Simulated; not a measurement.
# YSi2Ir2: a trial structure relaxed, part 2 of 2

Where does YSi2Ir2 go from the start given, structure reported for this formula (I4/mmm, No. 139)?

DFT PBEsol, scalar-relativistic, plane waves, PAW. The steps go on from the part before.

### 4 The relaxation

The COD entry's cell or inner coordinates are ideal or old and differ from later refinements, so a difference from it is no clean test against experiment.

File input.yaml:

```yaml
crystal:
  lattice:
    - [-2.0188114213, 2.0188114213, 4.9524731802]
    - [2.0188114213, -2.0188114213, 4.9524731802]
    - [2.0188114213, 2.0188114213, -4.9524731802]
  atoms:
    - { symbol: "Y", position: [0.0, 0.0, 0.0] }
    - { symbol: Si, position: [0.3785710436, 0.3785710436, 0.0] }
    - { symbol: Si, position: [0.6214289564, 0.6214289564, 0.0] }
    - { symbol: Ir, position: [0.75, 0.25, 0.5] }
    - { symbol: Ir, position: [0.25, 0.75, 0.5] }
basis:
  ecutwfc: 420
kpoints:
  mp_grid: { grid: [14, 14, 14] }
hamiltonian:
  xc: pbesol
scf:
  occupations: { method: gaussian, width: 0.1 }
output:
  forces: true
  stress: true
  eigenvalues: true
relax:
  adjacent_minimum: "off"
  f_tol: 0.01
  max_steps: 80
  cell: { stress_tol: 0.05 }
```

Command:

```bash
> dft run input.yaml --threads 1 --pin off --max-ram 2560MiB --backend cpu --events-out ev --progress --plain --runs-dir out
```

The log of the run:

```text
Warning: RAYON_NUM_THREADS=1 ignored (pool sized by the plan → 1); use --threads N
basis.fft_grid_basis auto: the FFT boxes are laid along the combinations [[1, 0, 1], [0, 1, 1], [0, 0, 1]] of the cell's own vectors, 4.038, 4.038 and 5.716 Å long. The dense box has 27×27×40 points. Along the cell's own vectors, as sized, it would have 40×40×40, 2.19 times as many. Of the 16 symmetry operations that the crystal satisfies within crystal.symmetry.tolerance (time reversal apart; of a slab, those that keep its plane) the dense box along the cell's own vectors carries 16, and the one as laid loses 12 of those. basis.fft_grid_basis: typed keeps the cell's own vectors: state it where this run's energies or levels are differenced outside the engine with another run's, or held beside a run that keeps those vectors.
Engine: dft, aarch64-unknown-linux-gnu
Pseudopotentials: kind: paw
Pseudopotential: Y, paw, valence charge 11, recommended cutoff 420 eV (normal), Y.paw
Pseudopotential: Si, paw, valence charge 4, recommended cutoff 420 eV (normal), Si.paw
Pseudopotential: Ir, paw, valence charge 17, recommended cutoff 420 eV (normal), Ir.paw
Functional definition: PBEsol
  exchange = pbesol_x
  correlation = pbesol_c
Crystal: 5 atoms, lattice volume = 80.737 Å³
Basis set: ecut = 420 eV, 1621 PW (Γ), FFT grids on a1+a3, a2+a3, a3, exchange–correlation on 54×54×80 points (8 copies of the dense FFT grid, shifted against one another)
Bands: 32, of which v1, the nominal top of the filled ones, is band 27 counted from 1 (26 counted from 0)
Symmetry: 16 space group operations
Space group: I4/mmm (ITA 139), of the structure as read, at distance tolerance 4.3e-5 Å
k-points: 244 of 2744
Non-local potential: Y, projectors of the file, l = 0: 3, l = 1: 2, l = 2: 2, l = 3: 1
Non-local potential: Si, projectors of the file, l = 0: 2, l = 1: 2, l = 2: 2
Non-local potential: Ir, projectors of the file, l = 0: 3, l = 1: 2, l = 2: 2, l = 3: 1
PAW form: soft (Blöchl's): semilocal exchange-correlation on the pseudo side does not see the compensation charge
PAW frozen core: Y, regenerated for the run's functional, and the local potential with it (the file was generated under x = pbe(κ = 0.804, μ = 0.2195149727645171), c = pbe(β = 0.06672455060314922))
PAW frozen core: Si, regenerated for the run's functional, and the local potential with it (the file was generated under x = pbe(κ = 0.804, μ = 0.2195149727645171), c = pbe(β = 0.06672455060314922))
PAW frozen core: Ir, regenerated for the run's functional, and the local potential with it (the file was generated under x = pbe(κ = 0.804, μ = 0.2195149727645171), c = pbe(β = 0.06672455060314922))
PAW one-centre angular grid: Y, 590 points (default); XC on 64 Gauss nodes
PAW one-centre angular grid: Si, 110 points (default); XC on 64 Gauss nodes
PAW one-centre angular grid: Ir, 590 points (default); XC on 64 Gauss nodes
Initial density: superposition of atomic densities (neutral atoms: chi_scale 0, normalization atom), corrected by the library's trained network
Initial wavefunctions: pseudopotential atomic-orbital guess
Functional: x = pbesol(κ = 0.804, μ = 0.12345679012345678), c = pbesol(β = 0.046)
SCF iter   1: F=—  HF=-28641.774519 eV  |F-HF|=—  |Δ(HF+E_count)|=         —  Δρ=3.53e-3  dr2=7.52e-3  ethr=1.77e-3  ⟨swp⟩=5.4  Hψ=31164  notcnv=0
preconditioner: auto → Kerker (q_TF=auto, 2.543 Å⁻¹)  [metal: Δε(μ)=0.002 eV  Ē_g=10.012 eV  σ=0.100 eV  W_gap=0.01  n_scr=32 (ndim 8)  ℏωp=24.4 eV  f_vac=0.000  D(μ)=2.14/eV (n_scr^D=10)]
SCF iter   2: F=—  HF=-28641.774329 eV  |F-HF|=—  |Δ(HF+E_count)|=   1.90e-4  Δρ=2.02e-3  dr2=2.52e-3  ethr=1.42e-5  ⟨swp⟩=2.0  Hψ=11791  notcnv=0
SCF iter   3: F=—  HF=-28641.773824 eV  |F-HF|=—  |Δ(HF+E_count)|=   5.05e-4  Δρ=2.74e-4  dr2=1.05e-4  ethr=4.76e-6  ⟨swp⟩=2.0  Hψ=10981  notcnv=0
SCF iter   4: F=—  HF=-28641.773795 eV  |F-HF|=—  |Δ(HF+E_count)|=   2.86e-5  Δρ=1.01e-4  dr2=1.36e-5  ethr=1.97e-7  ⟨swp⟩=2.0  Hψ=11056  notcnv=0
SCF iter   5: F=—  HF=-28641.773807 eV  |F-HF|=—  |Δ(HF+E_count)|=   1.14e-5  Δρ=2.57e-5  dr2=1.37e-6  ethr=2.57e-8  ⟨swp⟩=2.0  Hψ=11074  notcnv=0
SCF iter   6: F=-28641.773806 eV  HF=-28641.773807 eV  |F-HF|=6.04e-8  |Δ(HF+E_count)|=   2.64e-7  Δρ=7.22e-6  dr2=7.93e-8  ethr=1.89e-10  ⟨swp⟩=6.7  Hψ=33069  notcnv=0
SCF 1 converged in 6 iterations: F = -28641.773806 eV  dr2 = 7.93e-8
relax step   1: F+E_penalty+E_count = -28641.77380648 eV  Δ(F+E_penalty+E_count) = +0.000e0 eV  max|allowed force component| = 3.640e-2 eV/Å  Δτ_max = 0.0000 Å  P = +0.120 GPa  Ω = 80.737 Å³  (6 SCF iters, dr2 threshold 1.00e-7 eV, accepted)
Crystal: 5 atoms, lattice volume = 80.786 Å³
Initial density: handed on by an earlier stage of this run
Initial wavefunctions: those handed on with the density
iter 1 solved again at ethr=6.79e-9 eV; its pass at ethr=3.10e-3 eV (dr2=3.60e-6 eV) is discarded
SCF iter   1: F=—  HF=-28641.773836 eV  |F-HF|=—  |Δ(HF+E_count)|=         —  Δρ=7.90e-5  dr2=5.23e-6  ethr=6.79e-9  ⟨swp⟩=2.1  Hψ=36481  notcnv=0
preconditioner: auto → Kerker (q_TF=auto, 2.543 Å⁻¹)  [metal: Δε(μ)=0.011 eV  Ē_g=10.008 eV  σ=0.100 eV  W_gap=0.06  n_scr=32 (ndim 8)  ℏωp=24.4 eV  f_vac=0.000  D(μ)=2.15/eV (n_scr^D=10)]
SCF iter   2: F=—  HF=-28641.773848 eV  |F-HF|=—  |Δ(HF+E_count)|=   1.25e-5  Δρ=4.14e-5  dr2=1.40e-6  ethr=6.79e-9  ⟨swp⟩=2.5  Hψ=11273  notcnv=0
iter 3 did not close the SCF: its close was put off for the readings that it lacked (scf_convergence_deferred on its scf_iter line)
SCF iter   3: F=-28641.773848 eV  HF=-28641.773848 eV  |F-HF|=2.64e-8  |Δ(HF+E_count)|=   4.32e-7  Δρ=6.42e-6  dr2=4.45e-8  ethr=2.65e-9  ⟨swp⟩=2.0  Hψ=11315  notcnv=0
iter 4 did not close the SCF: its close was put off for the readings that it lacked (scf_convergence_deferred on its scf_iter line)
SCF iter   4: F=-28641.773848 eV  HF=-28641.773848 eV  |F-HF|=6.69e-10  |Δ(HF+E_count)|=   1.51e-8  Δρ=1.32e-6  dr2=1.66e-9  ethr=8.40e-11  ⟨swp⟩=2.0  Hψ=11312  notcnv=0
iter 5 did not close the SCF: its close was put off for the readings that it lacked (scf_convergence_deferred on its scf_iter line)
SCF iter   5: F=-28641.773848 eV  HF=-28641.773848 eV  |F-HF|=5.82e-11  |Δ(HF+E_count)|=  2.62e-10  Δρ=2.77e-7  dr2=1.04e-10  ethr=3.14e-12  ⟨swp⟩=2.3  Hψ=11434  notcnv=0
SCF iter   6: F=-28641.773848 eV  HF=-28641.773848 eV  |F-HF|=3.64e-12  |Δ(HF+E_count)|=  3.27e-11  Δρ=4.29e-8  dr2=4.70e-12  ethr=1.00e-12  ⟨swp⟩=1.0  Hψ=16592  notcnv=0
SCF 2 converged in 6 iterations: F = -28641.773848 eV  dr2 = 4.70e-12
relax step   2: F+E_penalty+E_count = -28641.77384756 eV  Δ(F+E_penalty+E_count) = -4.107e-5 eV  max|allowed force component| = 5.916e-3 eV/Å  Δτ_max = 0.0010 Å  P = -0.043 GPa  Ω = 80.786 Å³  energy of the carried Pulay correction = -1.217e-5 eV  (6 SCF iters, dr2 threshold 8.28e-8 eV, accepted)
Crystal: 5 atoms, lattice volume = 80.747 Å³
iter 1 solved again at ethr=2.51e-8 eV; its pass at ethr=3.10e-3 eV (dr2=1.33e-5 eV) is discarded
SCF iter   1: F=—  HF=-28641.773850 eV  |F-HF|=—  |Δ(HF+E_count)|=         —  Δρ=8.33e-5  dr2=1.41e-5  ethr=2.51e-8  ⟨swp⟩=2.0  Hψ=35005  notcnv=0
preconditioner: auto → Kerker (q_TF=auto, 2.543 Å⁻¹)  [metal: Δε(μ)=0.011 eV  Ē_g=10.009 eV  σ=0.100 eV  W_gap=0.06  n_scr=32 (ndim 8)  ℏωp=24.4 eV  f_vac=0.000  D(μ)=2.15/eV (n_scr^D=10)]
SCF iter   2: F=—  HF=-28641.773862 eV  |F-HF|=—  |Δ(HF+E_count)|=   1.20e-5  Δρ=4.19e-5  dr2=4.06e-6  ethr=2.51e-8  ⟨swp⟩=1.0  Hψ=7815  notcnv=0
SCF iter   3: F=—  HF=-28641.773861 eV  |F-HF|=—  |Δ(HF+E_count)|=   9.31e-7  Δρ=9.39e-6  dr2=2.77e-7  ethr=7.67e-9  ⟨swp⟩=2.0  Hψ=9193  notcnv=0
iter 4 did not close the SCF: its close was put off for the readings that it lacked (scf_convergence_deferred on its scf_iter line)
SCF iter   4: F=-28641.773861 eV  HF=-28641.773861 eV  |F-HF|=5.58e-9  |Δ(HF+E_count)|=   7.53e-8  Δρ=2.27e-6  dr2=7.73e-9  ethr=5.23e-10  ⟨swp⟩=2.0  Hψ=10081  notcnv=0
iter 5 did not close the SCF: its close was put off for the readings that it lacked (scf_convergence_deferred on its scf_iter line)
SCF iter   5: F=-28641.773861 eV  HF=-28641.773861 eV  |F-HF|=1.46e-10  |Δ(HF+E_count)|=   2.48e-9  Δρ=5.31e-7  dr2=2.76e-10  ethr=1.46e-11  ⟨swp⟩=2.0  Hψ=11452  notcnv=0
SCF iter   6: F=-28641.773861 eV  HF=-28641.773861 eV  |F-HF|=2.18e-11  |Δ(HF+E_count)|=  7.28e-11  Δρ=1.11e-7  dr2=2.11e-11  ethr=1.00e-12  ⟨swp⟩=1.7  Hψ=20779  notcnv=0
SCF 3 converged in 6 iterations: F = -28641.773861 eV  dr2 = 2.11e-11
relax step   3: F+E_penalty+E_count = -28641.77386069 eV  Δ(F+E_penalty+E_count) = -1.313e-5 eV  max|allowed force component| = 4.688e-3 eV/Å  Δτ_max = 0.0006 Å  P = +0.030 GPa  Ω = 80.747 Å³  energy of the carried Pulay correction = -2.431e-6 eV  (6 SCF iters, dr2 threshold 1.40e-8 eV, accepted)
Initial wavefunctions: pseudopotential atomic-orbital guess (no wavefunctions were taken with the density)
iter 1 solved again at ethr=1.14e-7 eV; its pass at ethr=3.10e-3 eV (dr2=6.06e-5 eV) is discarded
SCF iter   1: F=—  HF=-28641.773849 eV  |F-HF|=—  |Δ(HF+E_count)|=         —  Δρ=1.07e-6  dr2=7.30e-10  ethr=1.14e-7  ⟨swp⟩=3.1  Hψ=51716  notcnv=0
eigensolver tolerance schedule: the retry pair's looser diagonalisation over-reported the residual by 83048.83 of it (diagonalisation noise at an unbounded share of the residual, at the tolerance the schedule requests for it); recorded, not acted on — ethr = c·dr2/N_el stays at c = 1.0e-1
preconditioner: auto → Kerker (q_TF=auto, 2.543 Å⁻¹)  [metal: Δε(μ)=0.011 eV  Ē_g=10.010 eV  σ=0.100 eV  W_gap=0.06  n_scr=32 (ndim 8)  ℏωp=24.4 eV  f_vac=0.000  D(μ)=2.15/eV (n_scr^D=10)]
SCF iter   2: F=—  HF=-28641.773863 eV  |F-HF|=—  |Δ(HF+E_count)|=   1.42e-5  Δρ=4.95e-7  dr2=1.27e-10  ethr=1.38e-12  ⟨swp⟩=3.9  Hψ=20431  notcnv=0
SCF iter   3: F=—  HF=-28641.773863 eV  |F-HF|=—  |Δ(HF+E_count)|=  3.64e-11  Δρ=3.33e-7  dr2=5.51e-11  ethr=1.00e-12  ⟨swp⟩=1.0  Hψ=7808  notcnv=0
iter 4 did not close the SCF: its close was put off for the readings that it lacked (scf_convergence_deferred on its scf_iter line)
SCF iter   4: F=-28641.773863 eV  HF=-28641.773863 eV  |F-HF|=7.28e-12  |Δ(HF+E_count)|=  2.18e-11  Δρ=6.26e-8  dr2=2.68e-12  ethr=1.00e-12  ⟨swp⟩=1.0  Hψ=7808  notcnv=0
iter 5 did not close the SCF: its close was put off for the readings that it lacked (scf_convergence_deferred on its scf_iter line)
SCF iter   5: F=-28641.773863 eV  HF=-28641.773863 eV  |F-HF|=7.28e-12  |Δ(HF+E_count)|=  3.64e-12  Δρ=1.26e-8  dr2=1.52e-13  ethr=1.00e-12  ⟨swp⟩=1.0  Hψ=7808  notcnv=0
iter 6 did not close the SCF: its close was put off for the readings that it lacked (scf_convergence_deferred on its scf_iter line)
SCF iter   6: F=-28641.773863 eV  HF=-28641.773863 eV  |F-HF|=2.55e-11  |Δ(HF+E_count)|=  1.46e-11  Δρ=3.31e-9  dr2=8.20e-15  ethr=1.00e-12  ⟨swp⟩=1.0  Hψ=7808  notcnv=0
iter 7 did not close the SCF: its close was put off for the readings that it lacked (scf_convergence_deferred on its scf_iter line)
SCF iter   7: F=-28641.773863 eV  HF=-28641.773863 eV  |F-HF|=0.00e0  |Δ(HF+E_count)|=  1.46e-11  Δρ=1.07e-9  dr2=8.34e-16  ethr=1.00e-12  ⟨swp⟩=1.0  Hψ=7808  notcnv=0
SCF iter   8: F=-28641.773863 eV  HF=-28641.773863 eV  |F-HF|=0.00e0  |Δ(HF+E_count)|=  3.64e-12  Δρ=6.44e-10  dr2=2.93e-16  ethr=1.00e-12  ⟨swp⟩=1.0  Hψ=16616  notcnv=0
SCF 4 converged in 8 iterations: F = -28641.773863 eV  dr2 = 2.93e-16
relax step   4: F+E_penalty+E_count = -28641.77386300 eV  Δ(F+E_penalty+E_count) = -2.312e-6 eV  max|allowed force component| = 4.691e-3 eV/Å  Δτ_max = 0.0000 Å  P = +0.030 GPa  Ω = 80.747 Å³  stress off target by 4.71e-2 GPa  SCF on the basis re-selected at this cell (its energy is not comparable with the rows above)  (8 SCF iters)
basis re-selected at this cell: Δ(F+E_penalty+E_count) = -2.312e-6 eV, ΔP = -0.000 GPa vs the last step (what re-selecting the basis moved, of the pressure what is left beyond the Pulay correction that the steps carried, after the strain that the cell walked since its last selection, with what the two solves' SCF thresholds leave and, on support functions, any second-order correction that the steps lacked; it is no measure of the basis error at this ecutwfc). This SCF's stress stands 4.71e-2 GPa from its target on what of the cell is left free (relax.cell.stress_tol is 5.00e-2 GPa) and its largest allowed force component is 4.69e-3 eV/Å (relax.f_tol is 1.00e-2 eV/Å): within both
SCF converged after 8 iterations
Free energy (F): -28641.773863 eV
Harris-Foulkes:  -28641.773863 eV  (|F-HF|=0.00e0)
Internal energy: -28641.763119 eV  (E = F + TS)
E sigma→0 (E₀):  -28641.768491 eV
Entropy (-TS):   -0.010744 eV (-2.149 meV/atom)
Fermi energy:    16.547807 eV
--- Per-component energies (eV) ---
  E_band       = -433.195980
  E_kinetic    = 1645.063206
  E_local      = -4333.944692  (includes V_loc(G=0)·N_el)
  E_nonlocal   = 253.009936
  E_hartree    = 1716.134650
  E_xc         = -820.795828
  E_vxc        = -900.093079  (∫ρ·V_xc dr)
  E_paw        = -21949.353024  (= ΣΔE_a)
  E_vpaw       = -529.500818  (= ΣTr[D̂ρ^β])
  E_aug_tail   = 0.000167  (compensation charges beyond the density's cutoff)
  E_ewald      = -5152.619998
  E_core_change = 0.742464  (= ΣΔE_core)
  E_smearing   = -0.010744  (= −TS)
  E_closure    = 0.000000  (closes the sum)
  Σ components = -28641.773863   (vs F -28641.773863, Δ=0.00e0)
--- Forces (eV/Å), atoms counted from 1 ---
  atom   1  Y     -0.00000000     0.00000000    -0.00000000
  atom   2  Si     0.00000000     0.00000000    -0.00469096
  atom   3  Si    -0.00000000    -0.00000000     0.00469096
  atom   4  Ir     0.00000000    -0.00000000     0.00000000
  atom   5  Ir     0.00000000     0.00000000     0.00000000
  max |Σ_I F_I| component: 1.65e-17 eV/Å
--- Stress (GPa, compression-positive) ---
        0.022040       0.000000       0.000000
        0.000000       0.022040       0.000000
        0.000000       0.000000       0.047104
  P = ⅓ Tr σ = 0.0304 GPa (0.304 kbar)
--- Band table (eV; the first three rows and the last of 244) ---
  k-point 0: bands = ["-75.8662", "-75.8439", "-32.9346", "-32.9346", "-32.7017", "-32.7017", "-32.6665", "-32.6140", "-25.7885", "-5.8583", "-5.8399", "-5.8399", "4.6220", "7.8830", "9.2977", "10.9154", "11.1348", "11.1348", "13.0255", "13.7632", "13.7632", "14.0914", "14.3894", "15.4098", "15.4098", "15.4657", "15.8775", "17.2867", "18.8773", "18.8773", "19.1872", "20.1715"]
  k-point 1: bands = ["-75.8656", "-75.8445", "-32.9361", "-32.9221", "-32.7150", "-32.7006", "-32.6651", "-32.6152", "-25.7879", "-5.8573", "-5.8471", "-5.8448", "4.7299", "7.9301", "9.3926", "10.8528", "11.1659", "11.2080", "12.7734", "13.4652", "14.0238", "14.1053", "14.3900", "15.1980", "15.3269", "15.3705", "15.8313", "17.3905", "17.9627", "19.0891", "19.6895", "20.4290"]
  k-point 2: bands = ["-75.8641", "-75.8460", "-32.9402", "-32.8871", "-32.7520", "-32.6975", "-32.6613", "-32.6187", "-25.7863", "-5.8661", "-5.8586", "-5.8546", "5.0366", "8.0592", "9.6136", "10.6604", "11.3550", "11.4190", "12.4078", "12.7112", "14.0904", "14.3254", "14.3765", "14.7767", "14.9826", "15.2865", "15.7259", "17.1731", "17.5836", "19.6348", "19.8926", "20.8085"]
  k-point 243: bands = ["-75.8662", "-75.8439", "-32.9346", "-32.9346", "-32.7017", "-32.7017", "-32.6671", "-32.6138", "-25.7867", "-5.8870", "-5.8366", "-5.8366", "5.7732", "6.2520", "9.6666", "10.9565", "11.0727", "11.0727", "12.1426", "12.8566", "13.3302", "13.3302", "15.5609", "16.0290", "16.0290", "16.1881", "17.2865", "18.3515", "18.7393", "20.1449", "20.2098", "20.2098"]
--- Relaxed structure (3 steps of the walk, 3 accepted, 1 SCFs on fresh bases) ---
  F+E_penalty+E_count = -28641.77386300 eV   max|allowed force component| = 4.691e-3 eV/Å   (the final SCF, on the basis selected at the relaxed cell)
  cell:  # Å, volume = 80.7470 Å³
    - [-2.019144877079099, 2.019144877079099, 4.951441004035513]
    - [2.019144877079099, -2.019144877079099, 4.951441004035513]
    - [2.019144877079099, 2.019144877079099, -4.951441004035513]
  atoms:
    - { symbol: Y, position: [-2.1892136171885734e-21, -2.189213617188574e-21, -3.3409558876152446e-52] }
    - { symbol: Si, position: [0.3787277666750819, 0.3787277666750819, -2.0319042513131691e-35] }
    - { symbol: Si, position: [0.6212722333249178, 0.6212722333249178, -2.3488236121340657e-35] }
    - { symbol: Ir, position: [0.7499999999999998, 0.25, 0.4999999999999999] }
    - { symbol: Ir, position: [0.25, 0.7499999999999998, 0.4999999999999999] }
```

Run time: 2.3 min. Hardware: 1 thread of Arm Neoverse V1, shared host; peak memory 0.69 GiB.

Step by step:

| step | E - E(step 1) (eV/cell) | largest force component (eV/Å) | pressure (GPa) | volume (Å³) |
| --- | --- | --- | --- | --- |
| 1 | 0.0000 | 0.0364 | 0.12 | 80.74 |
| 2 | 0.0000 | 0.0059 | -0.04 | 80.79 |
| 3 | -0.0001 | 0.0047 | 0.03 | 80.75 |
| 4 | -0.0001 | 0.0047 | 0.03 | 80.75 |

Step 1 is the start. Step 4 repeats the geometry before it on a plane-wave basis chosen anew for that cell, so its energy need not be comparable with the rows above.

Lengths and angles in the start's conventional setting:

|  | before | after | change |
| --- | --- | --- | --- |
| a (Å) | 4.038 | 4.038 | 0.0 % |
| b (Å) | 4.038 | 4.038 | 0.0 % |
| c (Å) | 9.905 | 9.903 | 0.0 % |
| volume (Å³/atom) | 16.15 | 16.15 | 0.0 % |
| shortest distance (Å) | 2.387 | 2.388 | 0.0 % |
| space group (0.01 Å) | I4/mmm | I4/mmm | same |

Forces and stress were held to the start's 16 operations: a distortion of lower symmetry was not tested.

### 5 Results

What follows sums up all 2 parts. Changes of volume or cell count from the first structure of part 1.

Formation energies count from the elements, computed with the same settings in runs not shown here.

```
                          quantity                                                                      value
               cell (conventional)  a = 4.038 Å, b = 4.038 Å, c = 9.903 Å, α = 90.00°, β = 90.00°, γ = 90.00°
                       space group                                                           I4/mmm (No. 139)
                            volume                                                              16.15 Å³/atom
                   gap on the mesh                                                               none (metal)
formation energy from the elements                                                             -1.127 eV/atom
```

What this shows: The space group stayed I4/mmm, and from the first guess the volume went from 16.25 to 16.15 Å³/atom. With -1.13 eV/atom it lies under the elements, which doesn't yet make it stable against other compounds of them. Spin-orbit coupling is left out for Ir.
